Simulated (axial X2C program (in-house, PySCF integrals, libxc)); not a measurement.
# BrNa: bond curves with and without spin–orbit coupling

Aim: find the lowest determinant of BrNa, scan the bond at several levels and fit the constants, once spin-free and once with spin–orbit coupling.

The runs use an in-house X2C program for linear molecules on PySCF integrals; all-electron X2C, Br dyall-cv3z, Na dyall-cv3z.

All values are calculated.

**Measured values to compare with.**

From Huber and Herzberg, Constants of Diatomic Molecules, 1979, for the gas: bond length Re 2.50204 Å; harmonic wavenumber ωe 302.1 cm⁻¹.

How close the calculation comes is told below.

## (1) The job

Contents of task.json:

```json
{"zs": [35, 11], "q": 0, "bas": ["dyall-cv3z", "dyall-cv3z"], "levels": ["PBE0", "HF", "B3LYP"], "cc": true, "r0": 2.69, "thr": -1.0, "nmax": 90, "npts": 10, "nst": 2, "ntry": 6}
```

Keys: zs atomic numbers; q charge; bas basis sets; levels methods (HF also brings MP2); cc coupled cluster on or off; r0 starting distance in Å; thr threshold in hartree for freezing inner shells (an s shell follows its p shell); nmax most natural virtual spinors; npts points asked for on the curve; nst determinants followed; ntry starts of the search.

The run is started by

```
$ python so2c.py task.json out
```

Spin-free means the one-electron spin-free X2C Hamiltonian; two-component (2c) means X2C with spin–orbit coupling and atomic mean-field two-electron Coulomb and Gaunt terms. Basis: Br dyall-cv3z contracted to [8s9p6d4f1g], Na dyall-cv3z contracted to [9s8p5d2f]; Gaussian nuclei, density fitting. Masses: Br 78.918 u, Na 22.990 u.

Notation: σ, π±, δ± give the projection m of an orbital's angular momentum (0, ±1, ±2), α and β its spin, Λ and M_S the sums; ω is the projection of a spinor's total angular momentum and Ω the sum. Logs are in hartree.

The results follow Hamiltonian by Hamiltonian and level by level.

## (2) State search with PBE0

PBE0 moves the distance from 2.690 Å to 2.512 Å and compares determinants there.

Spin-free determinants:

```csv
ΔE (eV),state,open shells
0.00,"M_S = 0, Λ = 0",closed shell
4.17,"M_S = 1, Λ = 1","beyond closed shells: σα, π+α, π+β, π-α"
4.19,"M_S = 0, Λ = 1","beyond closed shells: σβ, π+α, π+β, π-α"
4.46,"M_S = 1, Λ = 0",beyond closed shells: 2 × σα
5.81,"M_S = 1, Λ = 0","beyond closed shells: π+α, π+β, 2 × π-α"
5.81,"M_S = 1, Λ = 2","beyond closed shells: 2 × π+α, π+β, π-α"
5.84,"M_S = 0, Λ = 2","beyond closed shells: π+α, 2 × π+β, π-α"
```

Two-component determinants:

```
ΔE (eV)  state                              open shells
   0.00  Ω = 0                             closed shell
   4.01  Ω = 2   excess of +ω over −ω: ω = 1/2, ω = 3/2
   4.04  Ω = 1  excess of +ω over −ω: ω = -1/2, ω = 3/2
   4.24  Ω = 1        excess of +ω over −ω: 2 × ω = 1/2
   5.66  Ω = 3        excess of +ω over −ω: 2 × ω = 3/2
   5.90  Ω = 1  excess of +ω over −ω: ω = -1/2, ω = 3/2
   5.91  Ω = 2   excess of +ω over −ω: ω = 1/2, ω = 3/2
```

## (3) PBE0, spin-free

State followed: M_S = 0, Λ = 0 (closed shell). The scan is laid around 2.512 Å, a first estimate of the minimum, and this SCF restarts from the orbitals of the search.

Output at 2.512 Å:

```text
spin-free X2C-1e  PBE0
basis functions 174  fitting functions 900  grid points 5084
iter        total energy     max residual
   1      -2768.541606417     4.30e-05
   2      -2768.541606419     3.79e-05
   3      -2768.541606423     2.47e-06
converged
one-electron -4017.62358206  Coulomb 1275.12240796  exact exchange -26.31424556  xc functional -80.83017808  nuclear repulsion 81.10399132
```

Along the bond, energies from the lowest point:

```csv
R (Å),E (eV),μ (D),HOMO (eV),LUMO (eV),iterations
2.185,0.4428,7.63,-6.60,-1.48,11
2.286,0.1806,7.99,-6.48,-1.56,10
2.361,0.0698,8.27,-6.39,-1.62,10
2.437,0.0143,8.55,-6.31,-1.68,9
2.512,0.0000,8.85,-6.22,-1.74,3
2.600,0.0245,9.20,-6.13,-1.82,8
2.688,0.0798,9.56,-6.04,-1.90,8
2.801,0.1834,10.04,-5.93,-2.01,8
2.939,0.3400,10.63,-5.80,-2.14,9
3.140,0.5974,11.51,-5.62,-2.34,10
```

Dipoles are positive if Na is the positive end.

Outer orbitals at the reference distance:

```tsv
symmetry	occupied	ε (eV)	atomic character
π+α	yes	-32.89	100% Na p
π-α	yes	-32.89	100% Na p
σα	yes	-32.85	100% Na p
σα	yes	-19.12	86% Br s, 6% Na p, 5% Na d
σα	yes	-6.74	86% Br p, 8% Na s, 4% Na p
π-α	yes	-6.22	92% Br p, 4% Na d, 4% Na p
π+α	yes	-6.22	92% Br p, 4% Na d, 4% Na p
σα	no	-1.74	75% Na s, 21% Na p, 3% Br p
π-α	no	0.03	95% Na p, 3% Na d
π+α	no	0.03	95% Na p, 3% Na d
σα	no	0.36	73% Na p, 22% Na s, 3% Na d
```

PBE0 fields in the half plane through the axis: z from -2.4 to 4.8 Å across, distance from the axis 0.15 to 2.25 Å upwards; Br lies at z = 0 and Na at z = 2.512 Å; the ELF is damped to zero where the density is low.

log10 density (e/bohr³). Ten even steps from '0' (-5.61 ) to '9' (1.44 ):
```
1222333333333332222111000
1223344444443333322211100
2233444555444433332221100
2334455555554444433322110
2344556666655544444332110
3344566666665555665433211
3345566787666557776543211
3345567898766567887643211
```

ELF. Ten even steps from '0' (0.00 ) to '9' (0.86 ):
```
0000011222221100000000000
0000124455443210000000000
0002356777665310000000000
0013578898876410000000000
0125789999987300010000000
0136899757998202664100000
0247995242598118998400000
0257982828288039489610000
```

Re = 2.503 Å, ωe = 298.0 cm⁻¹, ωexe = 1.24 cm⁻¹, Be = 0.1511 cm⁻¹, De = 3.67 eV, μ = 8.82 D.

## (4) HF, spin-free

The SCF at the reference distance of 2.512 Å:

```text
spin-free X2C-1e  HF
basis functions 174  fitting functions 900  grid points 5084
iter        total energy     max residual
   1      -2766.654165030     2.33e-01
   2      -2766.671763191     7.02e-03
   3      -2766.672158741     4.08e-03
   4      -2766.672201888     1.76e-03
   5      -2766.672208595     1.14e-04
   6      -2766.672209133     9.01e-05
   7      -2766.672209168     1.87e-05
   8      -2766.672209171     3.33e-06
   9      -2766.672209171     1.28e-06
converged
one-electron -4017.92323989  Coulomb 1275.50311460  exact exchange -105.35607520  xc functional 0.00000000  nuclear repulsion 81.10399132
```

Re = 2.534 Å, ωe = 293.2 cm⁻¹, ωexe = 1.17 cm⁻¹, Be = 0.1474 cm⁻¹, De = 2.75 eV, μ = 9.51 D.

## (5) B3LYP, spin-free

The SCF at the reference distance of 2.512 Å:

```text
spin-free X2C-1e  B3LYP
basis functions 174  fitting functions 900  grid points 5084
iter        total energy     max residual
   1      -2768.992945131     4.94e-02
   2      -2768.994500009     1.72e-03
   3      -2768.994518878     1.29e-03
   4      -2768.994521633     2.29e-04
   5      -2768.994521781     1.18e-04
   6      -2768.994521846     1.92e-05
   7      -2768.994521847     3.74e-06
converged
one-electron -4017.50606372  Coulomb 1274.99295242  exact exchange -21.04692114  xc functional -86.53848074  nuclear repulsion 81.10399132
```

Re = 2.512 Å, ωe = 294.4 cm⁻¹, ωexe = 1.26 cm⁻¹, Be = 0.1501 cm⁻¹, De = 3.62 eV, μ = 8.69 D.

## (6) Correlated methods, spin-free

Correlated methods: 8 electrons correlated (frozen shells, counted by type: Br 3 s, 2 p, 1 d; Na 2 s, 1 p), 234 virtual spinors in MP2, 72 natural virtuals in coupled cluster.

Output of the correlated part at 2.512 Å:

```text
correlated 8  virtual 234  natural virtual 72  E(MP2) -0.174839278  MP2 remainder -0.002761464
iter   CCSD correlation   residual
   1     -0.183243297   6.24e-02
   2     -0.186539335   1.74e-02
   3     -0.186629352   3.41e-03
   4     -0.186623434   1.07e-03
   5     -0.186625842   2.50e-04
   6     -0.186625514   6.96e-05
   7     -0.186625922   1.67e-05
   8     -0.186625880   3.72e-06
   9     -0.186625873   9.68e-07
(T) -0.006728570  T1 0.0065  D1 0.0103  max T2 0.052
```

T1 in the output is the amplitude norm over the root of the electron number; divide by √2 for the Lee–Taylor value.

MP2: Re = 2.535 Å, ωe = 291.2 cm⁻¹, Be = 0.1473 cm⁻¹, De = 3.76 eV.

CCSD: Re = 2.534 Å, ωe = 292.0 cm⁻¹, ωexe = 1.14 cm⁻¹, Be = 0.1475 cm⁻¹, De = 3.63 eV. T1 at Re = 0.005 (Lee–Taylor, the printed value over √2).

CCSD(T): Re = 2.535 Å, ωe = 291.3 cm⁻¹, ωexe = 1.13 cm⁻¹, Be = 0.1474 cm⁻¹, De = 3.69 eV. T1 at Re = 0.005 (Lee–Taylor, the printed value over √2).

## (7) The spin-free curves together

Energy (eV) of the followed determinant, spin-free, from each level's lowest point:

```csv
R (Å),PBE0,HF,MP2,CCSD,CCSD(T),B3LYP
2.185,0.443,0.535,0.533,n/a,n/a,0.461
2.286,0.181,0.236,0.235,0.232,0.234,0.193
2.361,0.070,0.103,0.103,0.101,0.102,0.078
2.437,0.014,0.029,0.029,0.028,0.029,0.018
2.512,0.000,0.000,0.000,0.000,0.000,0.000
2.600,0.024,0.010,0.009,0.010,0.009,0.020
2.688,0.080,0.054,0.052,0.054,0.053,0.072
2.801,0.183,0.146,0.143,0.146,0.145,0.171
2.939,0.340,0.294,0.289,n/a,n/a,0.322
3.140,0.597,0.541,0.536,n/a,n/a,0.572
```

## (8) PBE0, 2c

State followed: Ω = 0 (closed shell). The scan is laid around 2.512 Å, a first estimate of the minimum, and this SCF restarts from the orbitals of the search.

The SCF at the reference distance of 2.512 Å:

```text
two-component X2C + atomic mean field  PBE0
basis functions 174  fitting functions 900  grid points 5084
iter        total energy     max residual
   1      -2767.623277445     6.21e-05
   2      -2767.623277448     1.66e-05
converged
one-electron -4015.22274779  Coulomb 1274.60749712  exact exchange -26.30431408  xc functional -80.79972265  nuclear repulsion 81.10399132  atomic mean-field constant -1.00798138
```

Along the bond, energies from the lowest point:

```
R (Å)  E (eV)  μ (D)  HOMO (eV)  LUMO (eV)  iterations
2.185  0.4452   7.62      -6.46      -1.48          11
2.286  0.1821   7.98      -6.33      -1.56          10
2.361  0.0708   8.26      -6.25      -1.62          10
2.437  0.0147   8.54      -6.16      -1.68           9
2.512  0.0000   8.84      -6.08      -1.75           2
2.600  0.0240   9.19      -5.99      -1.82           9
2.688  0.0788   9.55      -5.90      -1.90           8
2.801  0.1819  10.02      -5.78      -2.01           8
2.939  0.3379  10.61      -5.65      -2.14           9
3.140  0.5945  11.48      -5.47      -2.34          10
```

Dipoles are positive if Na is the positive end.

Outer spinors at the reference distance:

```tsv
ω	occupied	ε (eV)	atomic character	λ mixture
1/2	yes	-32.98	100% Na p	76% π, 24% σ
3/2	yes	-32.83	100% Na p	100% π
1/2	yes	-32.80	100% Na p	76% σ, 24% π
1/2	yes	-19.14	86% Br s, 6% Na p, 5% Na d	100% σ
1/2	yes	-6.84	88% Br p, 6% Na s, 4% Na p	83% σ, 17% π
1/2	yes	-6.29	91% Br p, 4% Na p, 3% Na d	83% π, 17% σ
3/2	yes	-6.08	92% Br p, 4% Na d, 4% Na p	100% π
1/2	no	-1.75	75% Na s, 21% Na p, 3% Br p	100% σ
1/2	no	0.03	95% Na p, 3% Na d	100% π
3/2	no	0.04	95% Na p, 3% Na d, 2% Br p	100% π
1/2	no	0.35	73% Na p, 22% Na s, 3% Na d	100% σ
```

PBE0 fields in the half plane through the axis: z from -2.4 to 4.8 Å across, distance from the axis 0.15 to 2.25 Å upwards; Br lies at z = 0 and Na at z = 2.512 Å; the ELF is damped to zero where the density is low.

log10 density (e/bohr³). Ten even steps from '0' (-5.59 ) to '9' (1.44 ):
```
1122333333333332222111000
1223334444443333322211100
2233444555444433332221100
2334455555554444433322110
2344556666655544444332110
3344566666665555665433211
3345566787666557776543211
3345567898766567887643211
```

ELF. Ten even steps from ' ' (0.00 ) to '@' (0.86 ):
```
          ....::::::::::....                      
        ..::====++++====--::..                    
      ::--++**######****++==..                    
    ..--++##%%%%@@%%%%##**==..                    
  ..::++##%%@@@@@@@@@@%%##--      ..              
  ..--**%%@@@@##++##@@@@%%::  ::****==..          
  ::==##@@@@++::==::++@@%%....%%@@@@%%==          
  ::++##@@%%::%%::%%::%%%%  --@@==%%@@**..        
```

Re = 2.504 Å, ωe = 297.6 cm⁻¹, ωexe = 1.24 cm⁻¹, Be = 0.151 cm⁻¹, De = 3.57 eV, μ = 8.81 D.

## (9) HF, 2c

Output at 2.512 Å:

```text
two-component X2C + atomic mean field  HF
basis functions 174  fitting functions 900  grid points 5084
iter        total energy     max residual
   1      -2765.736497025     2.40e-01
   2      -2765.754092086     7.02e-03
   3      -2765.754490072     4.21e-03
   4      -2765.754533674     1.77e-03
   5      -2765.754540518     1.16e-04
   6      -2765.754541080     9.28e-05
   7      -2765.754541118     1.94e-05
   8      -2765.754541121     3.80e-06
   9      -2765.754541121     1.55e-06
converged
one-electron -4015.52401578  Coulomb 1274.98989934  exact exchange -105.31643462  xc functional 0.00000000  nuclear repulsion 81.10399132  atomic mean-field constant -1.00798138
```

Re = 2.535 Å, ωe = 292.9 cm⁻¹, ωexe = 1.17 cm⁻¹, Be = 0.1473 cm⁻¹, De = 2.59 eV, μ = 9.50 D.

## (10) B3LYP, 2c

Output at 2.512 Å:

```text
two-component X2C + atomic mean field  B3LYP
basis functions 174  fitting functions 900  grid points 5084
iter        total energy     max residual
   1      -2768.074390618     5.01e-02
   2      -2768.075947247     1.72e-03
   3      -2768.075966412     1.29e-03
   4      -2768.075969225     2.30e-04
   5      -2768.075969374     1.20e-04
   6      -2768.075969440     1.89e-05
   7      -2768.075969441     3.56e-06
converged
one-electron -4015.10522337  Coulomb 1274.47804810  exact exchange -21.03897687  xc functional -86.50582723  nuclear repulsion 81.10399132  atomic mean-field constant -1.00798138
```

Re = 2.513 Å, ωe = 293.9 cm⁻¹, ωexe = 1.26 cm⁻¹, Be = 0.1499 cm⁻¹, De = 3.47 eV, μ = 8.68 D.

## (11) MP2 and beyond, 2c

Correlated methods: 8 electrons correlated (frozen shells, counted by type: Br 3 s, 2 p, 1 d; Na 2 s, 1 p), 234 virtual spinors in MP2, 72 natural virtuals in coupled cluster.

Output of the correlated part at 2.512 Å:

```text
correlated 8  virtual 234  natural virtual 72  E(MP2) -0.174771982  MP2 remainder -0.002764054
iter   CCSD correlation   residual
   1     -0.183179788   6.25e-02
   2     -0.186478281   1.74e-02
   3     -0.186568076   3.41e-03
   4     -0.186562226   1.07e-03
   5     -0.186564622   2.51e-04
   6     -0.186564299   7.00e-05
   7     -0.186564708   1.69e-05
   8     -0.186564666   3.76e-06
   9     -0.186564658   9.86e-07
(T) -0.006723766  T1 0.0065  D1 0.0103  max T2 0.052
```

MP2: Re = 2.536 Å, ωe = 291.0 cm⁻¹, Be = 0.1472 cm⁻¹, De = 3.62 eV.

CCSD: Re = 2.534 Å, ωe = 291.8 cm⁻¹, ωexe = 1.14 cm⁻¹, Be = 0.1474 cm⁻¹, De = 3.49 eV. T1 at Re = 0.005 (Lee–Taylor, the printed value over √2).

CCSD(T): Re = 2.536 Å, ωe = 291.1 cm⁻¹, ωexe = 1.13 cm⁻¹, Be = 0.1473 cm⁻¹, De = 3.55 eV. T1 at Re = 0.005 (Lee–Taylor, the printed value over √2).

## (12) The 2c curves together

Energy (eV) of the followed determinant, 2c, from each level's lowest point:

| R (Å) | PBE0 | HF | MP2 | CCSD | CCSD(T) | B3LYP |
| --- | --- | --- | --- | --- | --- | --- |
| 2.185 | 0.445 | 0.538 | 0.535 | n/a | n/a | 0.464 |
| 2.286 | 0.182 | 0.237 | 0.237 | 0.234 | 0.235 | 0.194 |
| 2.361 | 0.071 | 0.104 | 0.104 | 0.102 | 0.103 | 0.079 |
| 2.437 | 0.015 | 0.029 | 0.029 | 0.029 | 0.029 | 0.019 |
| 2.512 | 0.000 | 0.000 | 0.000 | 0.000 | 0.000 | 0.000 |
| 2.600 | 0.024 | 0.009 | 0.009 | 0.010 | 0.009 | 0.020 |
| 2.688 | 0.079 | 0.053 | 0.052 | 0.054 | 0.052 | 0.071 |
| 2.801 | 0.182 | 0.145 | 0.142 | 0.145 | 0.143 | 0.169 |
| 2.939 | 0.338 | 0.292 | 0.287 | n/a | n/a | 0.319 |
| 3.140 | 0.594 | 0.539 | 0.534 | n/a | n/a | 0.568 |

The whole job took 51 s on 1 thread of AMD EPYC 7B13 (Zen 3), shared host; peak memory 0.42 GiB.

## (13) What came out

Lowest determinant that the search found at its distance, spin-free: M_S = 0, Λ = 0 (closed shell).

Lowest determinant that the search found at its distance, 2c: Ω = 0 (closed shell).

```
Hamiltonian    level  Re (Å)  ωe (cm⁻¹)  De (eV)  μ (D)
  spin-free     PBE0   2.503      298.0     3.67   8.82
  spin-free       HF   2.534      293.2     2.75   9.51
  spin-free      MP2   2.535      291.2     3.76    n/a
  spin-free     CCSD   2.534      292.0     3.63    n/a
  spin-free  CCSD(T)   2.535      291.3     3.69    n/a
  spin-free    B3LYP   2.512      294.4     3.62   8.69
         2c     PBE0   2.504      297.6     3.57   8.81
         2c       HF   2.535      292.9     2.59   9.50
         2c      MP2   2.536      291.0     3.62    n/a
         2c     CCSD   2.534      291.8     3.49    n/a
         2c  CCSD(T)   2.536      291.1     3.55    n/a
         2c    B3LYP   2.513      293.9     3.47   8.68
```

Dipoles are positive if Na is the positive end.

Measured (Huber and Herzberg, Constants of Diatomic Molecules, 1979): Re = 2.502038 Å, ωe = 302.1 cm⁻¹.

Differences from the measured constants (2c results):

```
  level  Re (mÅ)  ωe (%)
   PBE0       +2    -1.5
     HF      +33    -3.0
    MP2      +34    -3.7
   CCSD      +32    -3.4
CCSD(T)      +34    -3.6
  B3LYP      +11    -2.7
```

Time per point (s) on 1 thread of AMD EPYC 7B13 (Zen 3), shared host (2c runs; CCSD comes with the CCSD(T) run); the times are rough: PBE0 0.28, HF 0.15, MP2 0.22, CCSD(T) 1.1, B3LYP 0.33.

The cheapest levels within 13 mÅ and 2.5 % of the measured constants: PBE0 (0.28 s). The dearest run takes 1.1 s.

**Reading.** Against the measured constants, the bond length is nearest at PBE0 (+2 mÅ) and farthest at MP2 and CCSD(T) (+34 mÅ); the wavenumber is nearest at PBE0 (-1.5 %) and farthest at MP2 (-3.7 %). At CCSD(T), going from spin-free to two-component changes Re by +1 mÅ, ωe by -0.1 %, which is small (part of it comes from the scalar share of the two-electron terms). De moves by -0.14 eV; both De rest on single-determinant atoms, which can miss part of an open shell's spin–orbit lowering.

De refers to Br + Na, each in the lowest determinant found, which need not be this curve's own limit. Each curve is one determinant whose occupation by symmetry is held fixed; it was picked as the lowest of a PBE0 search that is not exhaustive. Closed shells are restricted here (equal orbitals for both partners), which fails at long range if the bond breaks into open shells. Dissociation energies refer to the lowest single-determinant-based atoms at the same level and basis. Coupled cluster ran in a truncated set of natural virtual spinors; the MP2 energy of the rest was added. With the outer-core shells frozen, correlated bond lengths of heavy atoms tend to come out a few hundredths of an ångström too long.
